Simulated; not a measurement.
# GdScSi (I4/mmm): Eu in place of Gd

What happens around Eu in place of Gd in GdScSi (I4/mmm)? The defect sits in a supercell of 24 host atoms, whose cell is held.

All numbers below are computed with an electronic-structure code (DFT PBEsol, scalar-relativistic, plane waves, PAW).

1 further run of the same task is left out (it didn't finish). Runs told in other sessions of the task aren't counted.

### Step 1. Starting point

The cell holds 24 atoms (EuGd7Sc8Si8): a = 8.268 Å, b = 8.332 Å, c = 8.332 Å, α = 90.00°, β = 104.59°, γ = 104.59°.

Coordinates:

```xyz
24
Lattice="-2.0830 2.0830 7.7259 0.0000 -8.3319 0.0000 8.3319 0.0000 0.0000" Properties=species:S:1:pos:R:3 pbc="T T T"
Eu    2.0722   -2.0541    2.7095
Gd    6.2490   -2.0830    2.7501
Gd    2.0830   -6.2490    2.7501
Gd    6.2490   -6.2490    2.7501
Gd    0.0000    0.0000    4.9758
Gd    4.1660    0.0000    4.9758
Gd    0.0000   -4.1660    4.9758
Gd    4.1660   -4.1660    4.9758
Sc    2.0289   -4.1772    0.0225
Sc    6.2490   -4.1660    0.0000
Sc    2.1019   -0.0050    0.0122
Sc    6.2490    0.0000    0.0000
Sc   -0.0804   -2.0859    0.0140
Sc    4.1676   -2.0424    0.0219
Sc    0.0000   -6.2490    0.0000
Sc    4.1660   -6.2490    0.0000
Si    2.1222   -2.0812    5.7979
Si    6.2490   -2.0830    5.7892
Si    2.0830   -6.2490    5.7892
Si    6.2490   -6.2490    5.7892
Si   -0.0274    0.0205    1.9621
Si    4.2101    0.0187    1.9525
Si   -0.0216   -4.1942    1.9375
Si    4.1338   -4.1912    1.9133
```

The host was relaxed before at PBEsol: a = 4.166 Å, b = 4.166 Å, c = 15.452 Å, α = 90.00°, β = 90.00°, γ = 90.00° (conventional cell), 22.348 Å³/atom.

Places, in fractions of the supercell: Eu in place of Gd at (0.356, 0.339, 0.339). Its neighbours start displaced at random, with a spread of 0.03 Å in each coordinate.

### Step 2. The perfect crystal in the supercell of 24 atoms

Contents of input.yaml:

```yaml
crystal:
  lattice:
    - [-2.0829848802, 2.0829848802, 7.7258901385]
    - [0.0, -8.3319395208, 0.0]
    - [8.3319395208, 0.0, 0.0]
  atoms:
    - { symbol: Gd, position: [0.3559631764, 0.3389907941, 0.3389907941], spin: 7.91 }
    - { symbol: Gd, position: [0.3559631764, 0.3389907941, 0.8389907941], spin: 7.91 }
    - { symbol: Gd, position: [0.3559631764, 0.8389907941, 0.3389907941], spin: 7.91 }
    - { symbol: Gd, position: [0.3559631764, 0.8389907941, 0.8389907941], spin: 7.91 }
    - { symbol: Gd, position: [0.6440368236, 0.1610092059, 0.1610092059], spin: 7.91 }
    - { symbol: Gd, position: [0.6440368236, 0.1610092059, 0.6610092059], spin: 7.91 }
    - { symbol: Gd, position: [0.6440368236, 0.6610092059, 0.1610092059], spin: 7.91 }
    - { symbol: Gd, position: [0.6440368236, 0.6610092059, 0.6610092059], spin: 7.91 }
    - { symbol: Sc, position: [0.0, 0.5, 0.25], spin: 0.14 }
    - { symbol: Sc, position: [0.0, 0.5, 0.75], spin: 0.14 }
    - { symbol: Sc, position: [0.0, 0.0, 0.25], spin: 0.14 }
    - { symbol: Sc, position: [0.0, 0.0, 0.75], spin: 0.14 }
    - { symbol: Sc, position: [0.0, 0.25, 0.0], spin: 0.14 }
    - { symbol: Sc, position: [0.0, 0.25, 0.5], spin: 0.14 }
    - { symbol: Sc, position: [0.0, 0.75, 0.0], spin: 0.14 }
    - { symbol: Sc, position: [0.0, 0.75, 0.5], spin: 0.14 }
    - { symbol: Si, position: [0.7493195901, 0.4373298975, 0.4373298975] }
    - { symbol: Si, position: [0.7493195901, 0.4373298975, 0.9373298975] }
    - { symbol: Si, position: [0.7493195901, 0.9373298975, 0.4373298975] }
    - { symbol: Si, position: [0.7493195901, 0.9373298975, 0.9373298975] }
    - { symbol: Si, position: [0.2506804099, 0.0626701025, 0.0626701025] }
    - { symbol: Si, position: [0.2506804099, 0.0626701025, 0.5626701025] }
    - { symbol: Si, position: [0.2506804099, 0.5626701025, 0.0626701025] }
    - { symbol: Si, position: [0.2506804099, 0.5626701025, 0.5626701025] }
basis:
  ecutwfc: 420
  xc_grid: 2
kpoints:
  mp_grid: { grid: [3, 3, 3], shift: [0.0, 0.0, 0.0] }
hamiltonian:
  xc: pbesol
scf:
  occupations: { method: gaussian, width: 0.05 }
  lower_state_search: "off"
output:
  forces: true
  stress: true
  eigenvalues: true
  populations: true
  write_density: true
  write_potential: true
  elf: true
  volumetric_format: npy
magnetization:
  spin_polarized: true
```

Launch:

```
dft run input.yaml --threads 8 --pin off --max-ram 14336MiB --backend cpu --events-out ev --progress --plain --runs-dir out
```

What it wrote:

```text
Warning: RAYON_NUM_THREADS=8 ignored (pool sized by the plan → 8); use --threads N
Gd: projections on atomic orbitals take those of the free atom [Kr 4d10] 4f7 5s2 5p6 5d1 6s2, of charge +0.00 (hamiltonian.pseudopotentials.projection_atoms); the dataset's partial waves leave at most 2.5e-4 of an orbital's norm unspanned inside its sphere
Engine: dft, x86_64-unknown-linux-gnu
Pseudopotentials: kind: paw
Pseudopotential: Gd, paw, valence charge 18, recommended cutoff 420 eV (normal), Gd.paw
Pseudopotential: Sc, paw, valence charge 11, recommended cutoff 420 eV (normal), Sc.paw
Pseudopotential: Si, paw, valence charge 4, recommended cutoff 420 eV (normal), Si.paw
Functional definition: PBEsol
  exchange = pbesol_x
  correlation = pbesol_c
Crystal: 24 atoms, lattice volume = 536.341 Å³
Basis set: ecut = 420 eV, 10427 PW (Γ), exchange–correlation on 120×120×120 points (8 copies of the dense FFT grid, shifted against one another)
Bands: 198, of which v1, the nominal top of the filled ones, is band 132 counted from 1 (131 counted from 0)
Symmetry: 16 space group operations
Space group: I4/mmm (ITA 139), of the structure as read, at distance tolerance 8.1e-5 Å
Magnetic group: BNS 139.531 (UNI 1191), of the structure as read, at distance tolerance 8.1e-5 Å
k-points: 10 of 27
Non-local potential: Gd, projectors of the file, l = 0: 3, l = 1: 2, l = 2: 2, l = 3: 3
Non-local potential: Sc, projectors of the file, l = 0: 3, l = 1: 2, l = 2: 3, l = 3: 1
Non-local potential: Si, projectors of the file, l = 0: 2, l = 1: 2, l = 2: 2
PAW form: soft (Blöchl's): semilocal exchange-correlation on the pseudo side does not see the compensation charge
PAW frozen core: Gd, regenerated for the run's functional, and the local potential with it (the file was generated under x = pbe(κ = 0.804, μ = 0.2195149727645171), c = pbe(β = 0.06672455060314922))
PAW frozen core: Sc, regenerated for the run's functional, and the local potential with it (the file was generated under x = pbe(κ = 0.804, μ = 0.2195149727645171), c = pbe(β = 0.06672455060314922))
PAW frozen core: Si, regenerated for the run's functional, and the local potential with it (the file was generated under x = pbe(κ = 0.804, μ = 0.2195149727645171), c = pbe(β = 0.06672455060314922))
PAW one-centre angular grid: Gd, 590 points (default); XC on 64 Gauss nodes
PAW one-centre angular grid: Sc, 590 points (default); XC on 64 Gauss nodes
PAW one-centre angular grid: Si, 110 points (default); XC on 64 Gauss nodes
Initial density: superposition of atomic densities (chi_scale 0.1, normalization cell, long waves kept (reshape's long-wave potential 0.00 eV rms))
Starting moments: Σ|m| = 64.4 μB on 16 of 24 sites
Initial wavefunctions: pseudopotential atomic-orbital guess
Functional: x = pbesol(κ = 0.804, μ = 0.12345679012345678), c = pbesol(β = 0.046)
SCF iter   1: F=—  HF=-95685.877439 eV  |F-HF|=—  |Δ(HF+E_count)|=         —  Δρ=1.86e-1 (↑1.47e-1 ↓1.86e-1)  dr2=3.19e1  dr2_m=1.36e2  M=63.133 μB ∫|m|=63.887 μB  β_m=0.30  ethr=3.10e-3  ⟨swp⟩=6.2  Hψ=16859  notcnv=0  defer=5
preconditioner: auto → Kerker (q_TF=auto, 2.424 Å⁻¹)  [metal: Δε(μ)=0.012 eV  Ē_g=6.652 eV  σ=0.050 eV  W_gap=0.13  n_scr=130 (ndim 8)  ℏωp=20.3 eV  f_vac=0.000  D(μ)=25.24/eV (n_scr^D=232)]
spin=Collinear: Kerker preconditioning applied to the charge; magnetization (m = ρ↑ − ρ↓) channel mixes plain (no charge-response kernel on spin).
SCF iter   2: F=—  HF=-95693.438054 eV  |F-HF|=—  |Δ(HF+E_count)|=    7.56e0  Δρ=1.26e-1 (↑1.15e-1 ↓1.26e-1)  dr2=8.81e0  dr2_m=7.10e1  M=62.758 μB ∫|m|=63.518 μB  β_m=0.30  ethr=3.10e-3  ⟨swp⟩=3.3  Hψ=8081  notcnv=0  defer=554
SCF iter   3: F=—  HF=-95698.133236 eV  |F-HF|=—  |Δ(HF+E_count)|=    4.70e0  Δρ=8.96e-2 (↑8.24e-2 ↓8.96e-2)  dr2=3.87e0  dr2_m=3.62e1  M=62.840 μB ∫|m|=63.586 μB  β_m=0.30  ethr=3.10e-3  ⟨swp⟩=2.6  Hψ=5340  notcnv=0  defer=556
SCF iter   4: F=—  HF=-95700.347133 eV  |F-HF|=—  |Δ(HF+E_count)|=    2.21e0  Δρ=6.36e-2 (↑6.36e-2 ↓6.05e-2)  dr2=1.87e-1  dr2_m=1.89e1  M=62.989 μB ∫|m|=63.772 μB  β_m=0.30  ethr=1.46e-3  ⟨swp⟩=3.6  Hψ=8070  notcnv=0  defer=552
SCF iter   5: F=—  HF=-95701.768179 eV  |F-HF|=—  |Δ(HF+E_count)|=    1.42e0  Δρ=4.53e-2 (↑4.53e-2 ↓4.47e-2)  dr2=2.67e-2  dr2_m=9.95e0  M=62.927 μB ∫|m|=63.721 μB  β_m=0.30  ethr=7.09e-5  ⟨swp⟩=3.5  Hψ=8170  notcnv=0  defer=544
SCF iter   6: F=—  HF=-95702.508634 eV  |F-HF|=—  |Δ(HF+E_count)|=   7.40e-1  Δρ=3.25e-2 (↑3.25e-2 ↓3.18e-2)  dr2=6.78e-3  dr2_m=5.08e0  M=62.863 μB ∫|m|=63.653 μB  β_m=0.30  ethr=1.01e-5  ⟨swp⟩=2.6  Hψ=6956  notcnv=0  defer=544
SCF iter   7: F=—  HF=-95702.887580 eV  |F-HF|=—  |Δ(HF+E_count)|=   3.79e-1  Δρ=2.33e-2 (↑2.33e-2 ↓2.30e-2)  dr2=2.14e-3  dr2_m=2.64e0  M=62.812 μB ∫|m|=63.609 μB  β_m=1.00  ethr=2.57e-6  ⟨swp⟩=2.9  Hψ=7014  notcnv=0  defer=544
SCF iter   8: F=—  HF=-95702.728178 eV  |F-HF|=—  |Δ(HF+E_count)|=   1.59e-1  Δρ=1.67e-3 (↑1.67e-3 ↓1.63e-3)  dr2=1.06e-2  dr2_m=1.28e-2  M=62.686 μB ∫|m|=63.497 μB  β_m=0.30  ethr=8.12e-7  ⟨swp⟩=4.0  Hψ=9633  notcnv=0  defer=544
SCF iter   9: F=—  HF=-95703.022061 eV  |F-HF|=—  |Δ(HF+E_count)|=   2.94e-1  Δρ=1.63e-3 (↑7.70e-4 ↓1.63e-3)  dr2=4.83e-3  dr2_m=6.70e-3  M=62.719 μB ∫|m|=63.535 μB  β_m=0.30  ethr=8.12e-7  ⟨swp⟩=2.6  Hψ=7207  notcnv=0  defer=545
Mixer restart at iter 9: flushing history
spin-set hold released at iteration 9 (site moments contracting): the magnetisation degrees of freedom join the quasi-Newton model from the next iteration; the mixer history was flushed
SCF iter  10: F=—  HF=-95703.169086 eV  |F-HF|=—  |Δ(HF+E_count)|=   1.47e-1  Δρ=1.13e-3 (↑5.68e-4 ↓1.13e-3)  dr2=2.55e-3  dr2_m=3.31e-3  M=62.718 μB ∫|m|=63.533 μB  β_m=0.65  ethr=8.12e-7  ⟨swp⟩=2.2  Hψ=6465  notcnv=0  defer=542
SCF iter  11: F=—  HF=-95703.317836 eV  |F-HF|=—  |Δ(HF+E_count)|=   1.49e-1  Δρ=3.98e-4 (↑3.72e-4 ↓3.98e-4)  dr2=4.00e-3  dr2_m=4.50e-5  M=62.736 μB ∫|m|=63.554 μB  β_m=0.57  ethr=8.12e-7  ⟨swp⟩=3.0  Hψ=7860  notcnv=0  defer=541
SCF iter  12: F=—  HF=-95703.316956 eV  |F-HF|=—  |Δ(HF+E_count)|=   8.80e-4  Δρ=1.21e-4 (↑4.85e-5 ↓1.21e-4)  dr2=1.70e-4  dr2_m=1.95e-5  M=62.723 μB ∫|m|=63.536 μB  β_m=0.59  ethr=8.12e-7  ⟨swp⟩=2.2  Hψ=6812  notcnv=0  defer=544
SCF iter  13: F=—  HF=-95703.316838 eV  |F-HF|=—  |Δ(HF+E_count)|=   1.18e-4  Δρ=5.59e-5 (↑4.54e-5 ↓5.59e-5)  dr2=3.84e-5  dr2_m=7.46e-6  M=62.726 μB ∫|m|=63.540 μB  β_m=0.78  ethr=6.45e-8  ⟨swp⟩=2.0  Hψ=4614  notcnv=0  defer=544
SCF iter  14: F=—  HF=-95703.317465 eV  |F-HF|=—  |Δ(HF+E_count)|=   6.27e-4  Δρ=3.25e-5 (↑1.25e-5 ↓3.25e-5)  dr2=2.16e-5  dr2_m=1.45e-6  M=62.727 μB ∫|m|=63.540 μB  β_m=0.89  ethr=1.45e-8  ⟨swp⟩=2.0  Hψ=6074  notcnv=0  defer=545
SCF iter  15: F=—  HF=-95703.317469 eV  |F-HF|=—  |Δ(HF+E_count)|=   4.44e-6  Δρ=2.09e-5 (↑1.76e-5 ↓2.09e-5)  dr2=5.32e-6  dr2_m=4.74e-7  M=62.728 μB ∫|m|=63.541 μB  β_m=0.90  ethr=8.20e-9  ⟨swp⟩=2.0  Hψ=5900  notcnv=0  defer=545
SCF iter  16: F=—  HF=-95703.317469 eV  |F-HF|=—  |Δ(HF+E_count)|=   1.47e-7  Δρ=4.13e-6 (↑4.13e-6 ↓3.51e-6)  dr2=1.35e-7  dr2_m=5.59e-8  M=62.730 μB ∫|m|=63.542 μB  β_m=0.95  ethr=2.02e-9  ⟨swp⟩=2.5  Hψ=5659  notcnv=0  defer=545
SCF iter  17: F=-95703.317469 eV  HF=-95703.317469 eV  |F-HF|=6.32e-9  |Δ(HF+E_count)|=   1.82e-7  Δρ=1.41e-6 (↑1.41e-6 ↓1.32e-6)  dr2=1.94e-8  dr2_m=6.00e-9  M=62.730 μB ∫|m|=63.543 μB  ethr=3.79e-11  ⟨swp⟩=18.8  Hψ=31227  notcnv=0
SCF 1 converged in 17 iterations: F = -95703.317469 eV  dr2 = 1.94e-8
SCF converged after 17 iterations
Magnetization: 62.7303 μB (163.3652 up, 100.6348 down)
Absolute magnetization: 63.5636 μB (∫|ρ↑−ρ↓|, with the PAW one-centre terms)
Spin contamination: 0.3243 ħ² per cell (⟨S²⟩ above its minimum at these occupations)
Per-site moments (μB) at R_I (Å): [(7.189938156293342, 1.2535992304772294), (7.189938156293341, 1.2535992304772294), (7.189938156293341, 1.2535992304772294), (7.189938156293342, 1.2535992304772294), (7.189938156293345, 1.2535992304772294), (7.189938156293345, 1.2535992304772294), (7.189938156293347, 1.2535992304772294), (7.189938156293345, 1.2535992304772294), (0.1337011598079685, 1.1732522805978824), (0.1337011598079678, 1.1732522805978822), (0.1337011598079685, 1.1732522805978824), (0.1337011598079678, 1.1732522805978822), (0.13370115980796807, 1.1732522805978824), (0.13370115980796807, 1.1732522805978824), (0.13370115980796754, 1.1732522805978822), (0.13370115980796754, 1.1732522805978822), (-0.043183463438300734, 1.1732522805978824), (-0.043183463438300554, 1.1732522805978822), (-0.043183463438300394, 1.1732522805978822), (-0.043183463438300485, 1.1732522805978822), (-0.04318346343829984, 1.1732522805978824), (-0.04318346343829993, 1.1732522805978824), (-0.043183463438300235, 1.1732522805978824), (-0.043183463438300033, 1.1732522805978824)]
Free energy (F): -95703.317469 eV
Harris-Foulkes:  -95703.317469 eV  (|F-HF|=6.32e-9)
Internal energy: -95703.289233 eV  (E = F + TS)
E sigma→0 (E₀):  -95703.303351 eV
Entropy (-TS):   -0.028236 eV (-1.177 meV/atom)
Fermi energy:    11.457006 eV
--- Per-component energies (eV) ---
  E_band       = -1274.370375
  E_kinetic    = 5661.512320
  E_local      = -24121.846665  (includes V_loc(G=0)·N_el)
  E_nonlocal   = 3203.566171
  E_hartree    = 9605.944067
  E_xc         = -3132.473746
  E_vxc        = -3442.121553  (∫ρ·V_xc dr)
  E_paw        = -62218.192245  (= ΣΔE_a)
  E_vpaw       = -1787.384999  (= ΣTr[D̂ρ^β])
  E_aug_tail   = 0.000130  (compensation charges beyond the density's cutoff)
  E_ewald      = -24708.373318
  E_core_change = 6.574052  (= ΣΔE_core)
  E_smearing   = -0.028236  (= −TS)
  E_closure    = -0.000000  (closes the sum)
  Σ components = -95703.317469   (vs F -95703.317469, Δ=0.00e0)
--- Forces (eV/Å), atoms counted from 1 ---
  atom   1  Gd    -0.00053728     0.00053728    -0.03041806
  atom   2  Gd    -0.00053728     0.00053728    -0.03041806
  atom   3  Gd    -0.00053728     0.00053728    -0.03041806
  atom   4  Gd    -0.00053728     0.00053728    -0.03041806
  atom   5  Gd     0.00053728    -0.00053728     0.03041806
  atom   6  Gd     0.00053728    -0.00053728     0.03041806
  atom   7  Gd     0.00053728    -0.00053728     0.03041806
  atom   8  Gd     0.00053728    -0.00053728     0.03041806
  atom   9  Sc     0.00000000    -0.00000000     0.00000000
  atom  10  Sc     0.00000000    -0.00000000     0.00000000
  atom  11  Sc     0.00000000    -0.00000000    -0.00000000
  atom  12  Sc     0.00000000    -0.00000000    -0.00000000
  atom  13  Sc     0.00000000     0.00000000     0.00000000
  atom  14  Sc     0.00000000    -0.00000000     0.00000000
  atom  15  Sc     0.00000000    -0.00000000     0.00000000
  atom  16  Sc     0.00000000     0.00000000     0.00000000
  atom  17  Si     0.00153586    -0.00153586    -0.01929866
  atom  18  Si     0.00153586    -0.00153586    -0.01929866
  atom  19  Si     0.00153586    -0.00153586    -0.01929866
  atom  20  Si     0.00153586    -0.00153586    -0.01929866
  atom  21  Si    -0.00153586     0.00153586     0.01929866
  atom  22  Si    -0.00153586     0.00153586     0.01929866
  atom  23  Si    -0.00153586     0.00153586     0.01929866
  atom  24  Si    -0.00153586     0.00153586     0.01929866
  max |Σ_I F_I| component: 6.94e-18 eV/Å
--- Stress (GPa, compression-positive) ---
        0.144780       0.018307       0.017283
        0.018307       0.144780      -0.017283
        0.017283      -0.017283      -0.190954
  P = ⅓ Tr σ = 0.0329 GPa (0.329 kbar)
--- Band table (eV; the first three rows and the last of 20) ---
  k-point 0 ↑: bands = ["-37.6979", "-37.6289", "-37.6289", "-37.6288", "-37.6288", "-37.6278", "-37.6278", "-37.5607", "-33.4067", "-33.3879", "-33.3879", "-33.3879", "-33.3879", "-33.3849", "-33.3849", "-33.3753", "-16.7701", "-16.7123", "-16.6558", "-16.6553", "-16.4605", "-16.4605", "-16.4378", "-16.4378", "-16.4296", "-16.4156", "-16.4156", "-16.3977", "-16.3977", "-16.3545", "-16.3545", "-16.3529", "-16.3529", "-16.3512", "-16.3511", "-16.2817", "-16.1723", "-16.1717", "-16.1372", "-16.1062", "-10.9890", "-10.9890", "-10.9878", "-10.9878", "-10.9825", "-10.9794", "-10.9394", "-10.8604", "-10.8598", "-10.8313", "-10.8262", "-10.7730", "-10.7730", "-10.7719", "-10.7719", "-10.7654", "-10.7611", "-10.7563", "-10.7382", "-10.7382", "-10.7379", "-10.7379", "-10.7064", "-10.7058", "2.8627", "4.1895", "4.1895", "4.2288", "4.4241", "4.5029", "4.6883", "4.6883", "6.9632", "6.9644", "6.9644", "6.9678", "6.9678", "6.9721", "6.9723", "6.9818", "6.9832", "6.9840", "6.9872", "6.9872", "6.9888", "6.9888", "6.9918", "6.9927", "6.9927", "6.9933", "6.9933", "6.9940", "6.9940", "7.0054", "7.0070", "7.0083", "7.0088", "7.0110", "7.0118", "7.0173", "7.0173", "7.0180", "7.0180", "7.0206", "7.0211", "7.0211", "7.0218", "7.0224", "7.0224", "7.0304", "7.0307", "7.0307", "7.0313", "7.0330", "7.0369", "7.0386", "7.0389", "7.0390", "7.0390", "7.0391", "7.0391", "7.0400", "7.0406", "7.0491", "7.0491", "7.0494", "7.0496", "7.0496", "7.2684", "7.3718", "7.3718", "7.8039", "7.8039", "8.3260", "8.4779", "9.2585", "9.2585", "9.3088", "9.3548", "9.4397", "9.5968", "9.8287", "9.8625", "9.8625", "9.9896", "10.0562", "10.0562", "10.0867", "10.0867", "10.0935", "10.0935", "10.2277", "10.2277", "10.3868", "10.6251", "10.8121", "10.9894", "11.0956", "11.1409", "11.1410", "11.2844", "11.2844", "11.2964", "11.3309", "11.6412", "11.6412", "11.7374", "11.8285", "11.9044", "12.1135", "12.1135", "12.1428", "12.1428", "12.6548", "12.6549", "12.6689", "12.6689", "12.9744", "12.9744", "13.1702", "13.1702", "13.3995", "13.4678", "13.4678", "13.7369", "13.8185", "13.8726", "13.8726", "13.9093", "13.9093", "14.5555", "14.5758", "14.6008", "14.6012", "14.6042", "14.7409", "14.7409", "14.7863"]
[... 3 lines left out ...]
--- Löwdin populations: 24 sites ---
  site symbol       q [e]    m [muB]
     0     Gd     17.7795     7.6567
     1     Gd     17.7795     7.6567
     2     Gd     17.7795     7.6567
     3     Gd     17.7795     7.6567
     4     Gd     17.7795     7.6567
     5     Gd     17.7795     7.6567
     6     Gd     17.7795     7.6567
     7     Gd     17.7795     7.6567
     8     Sc     10.4989     0.2131
     9     Sc     10.4989     0.2131
    10     Sc     10.4989     0.2131
    11     Sc     10.4989     0.2131
    12     Sc     10.4989     0.2131
    13     Sc     10.4989     0.2131
    14     Sc     10.4989     0.2131
    15     Sc     10.4989     0.2131
    16     Si      4.5900    -0.0724
    17     Si      4.5900    -0.0724
    18     Si      4.5900    -0.0724
    19     Si      4.5900    -0.0724
    20     Si      4.5900    -0.0724
    21     Si      4.5900    -0.0724
    22     Si      4.5900    -0.0724
    23     Si      4.5900    -0.0724
  spilling = 0.003987 (of n_electrons = 264.000000)
```

Run time: 41 s. Hardware: 8 threads of Intel Xeon Platinum 8259CL at 2.50GHz (Skylake/Cascade Lake), shared host; peak memory 5 GiB.

This gives: volume 22.348 Å³/atom, pressure 0.03 GPa, metallic, spin moments in the atoms' spheres Gd 7.19; Sc 0.13 μB.

(Continued in part 2 of 4.)
